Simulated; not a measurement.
Crystal: Cu3O2.

```
CELL_PARAMETERS angstrom
-2.02298 2.02298 3.67362
2.02298 -2.02298 3.67362
2.02298 2.02298 -3.67362
ATOMIC_POSITIONS crystal
Cu 0.00000 0.00000 0.00000
Cu 0.75000 0.25000 0.50000
Cu 0.25000 0.75000 0.50000
O 0.50000 0.00000 0.50000
O 0.00000 0.50000 0.50000
```

The cell comes from a database or a generator and needn't be the stable form of this composition.

| Property | Result |
| --- | --- |
| Program | unnamed code |
| Task | relaxation of cell and atoms |
| Functional | PBEsol |
| Potentials or basis | built-in PAW |
| Cutoff | 420 eV (not typed: the program's choice for these potentials) |
| k mesh | 9 × 9 × 9 |
| Occupations | fermi-dirac, width 0.05 eV |
| Spin | no spin polarisation |

At the start: volume 12.03 Å³/atom.

Q: Where does the relaxation end?

A: It ends after 7 steps and the volume is 11.44 Å³/atom (-4.9 %); space group I4/mmm (No. 139, to 0.05 Å).

Step by step:
| step | energy change (eV) | largest force (eV/Å) | volume (Å³) |
| --- | --- | --- | --- |
| 1 | 0.0000 | 0.0000 | 60.14 |
| 2 | -0.0435 | 0.0000 | 58.77 |
| 3 | -0.0635 | 0.0000 | 57.17 |
| 4 | -0.0632 | 0.0000 | 57.31 |
| 5 | -0.0557 | 0.0000 | 57.31 |
| 6 | -0.0561 | 0.0000 | 57.21 |
| 7 | -0.0557 | 0.0000 | 57.21 |

Final structure:
```xyz
5
Lattice="-1.9848 1.9848 3.6307 1.9848 -1.9848 3.6307 1.9848 1.9848 -3.6307" Properties=species:S:1:pos:R:3 pbc="T T T"
Cu    0.0000    0.0000    0.0000
Cu    0.0000    1.9848    1.8154
Cu    1.9848    0.0000    1.8154
O     0.0000    1.9848    0.0000
O     1.9848    0.0000    0.0000
```

Caveat: the plane-wave basis is chosen anew once the cell has moved, so the energies of steps on either side of that aren't comparable; the pressure holds a Pulay correction of +0.5 GPa for the finite cutoff; an odd number of electrons without spin polarisation forces a metal; a magnetic or distorted state may lie lower; the run has no spin polarisation; the PAW data sets come from PBE, with cores solved anew for the run's functional, which leaves a small shift of forces and pressure.

Run time: the PBEsol cell relaxation behind this (5 atoms in its input) took 45 s of wall time on 2 threads of Arm Neoverse V1, with a peak memory of 0.45 GiB. Launch command: `dft run input.yaml --threads 2 --pin off --max-ram 5632MiB --backend cpu --events-out ev --progress --plain --runs-dir out`. The host was shared, and the program was a development build.
